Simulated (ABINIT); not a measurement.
Set up this calculation in ABINIT 10.8.3 (patched build), as the native input.

| Item | Value |
| --- | --- |
| Task | equation of state |
| Functional | PBEsol |
| Potentials or basis | PseudoDojo NC SR PBEsol v0.4.1 standard |
| Cutoff | 1143 eV |
| k mesh | 11 × 11 × 6 |
| Occupations | fermi-dirac, width 0.05 eV |
| Spin | no spin polarisation |

The system is RuW.

```
W Ru
1.0
     2.76681    0.00000    0.00000
    -1.38340    2.39613    0.00000
     0.00000    0.00000    4.46224
W Ru
1 1
Cartesian
  1.3834 0.7987 0.0000
  0.0000 0.0000 2.2311
```

The cell comes from a database or a generator and needn't be the stable form of this composition.

The input as run:

run.abi

```
# Datasets: one volume each
ndtset 7
getwfk -1
scalecart1 3*0.9795861087
scalecart2 3*0.9864848297
scalecart3 3*0.9932883884
scalecart4 3*1.0000000000
scalecart5 3*1.0066227096
scalecart6 3*1.0131594038
scalecart7 3*1.0196128224

# Pseudopotentials
pp_dirpath "./"
pseudos "W.upf, Ru.upf"

# Structure
acell 2.7668085886 2.7668085886 4.46223994 Angstrom
rprim
     1.0000000000     0.0000000000     0.0000000000
    -0.5000000000     0.8660254038     0.0000000000
     0.0000000000     0.0000000000     1.0000000000
ntypat 2
znucl 74 44
natom 2
typat 1 2
xred
     0.6666666667     0.3333333333     0.0000000000
     0.0000000000     0.0000000000     0.5000000000

# Plane-wave basis
ecut 42.0

# k points
kptopt 1
ngkpt 11 11 6
nshiftk 1
shiftk 0.0 0.0 0.0

# Exchange and correlation
ixc -116133

# Bands and occupations
nband 19
occopt 3
tsmear 0.00183747

# SCF cycle
nstep 100
tolvrs 1.0e-10

# Output
iomode 3
prtwf 1
prtden 0
prteig 0
prtebands 0
```

Potentials or basis: PseudoDojo NC SR PBEsol v0.4.1 standard.

The run is started by

```bash
$ abinit run.abi > log 2>&1
```

It gave:

- Equilibrium volume: 14.55 Å³/atom
- Bulk modulus at fixed shape and positions: 326 GPa
- Pressure derivative of the bulk modulus: 4.5

Caveat: pressures at fixed basis lie under the slope of the energies; the cell was scaled at fixed shape and fractional positions, which overstates the stiffness of a crystal with free parameters, most of all of layers and chains.

Run time: 14 min on 1 thread of Arm Neoverse V1, with other jobs on the host, peak memory 0.15 GiB.
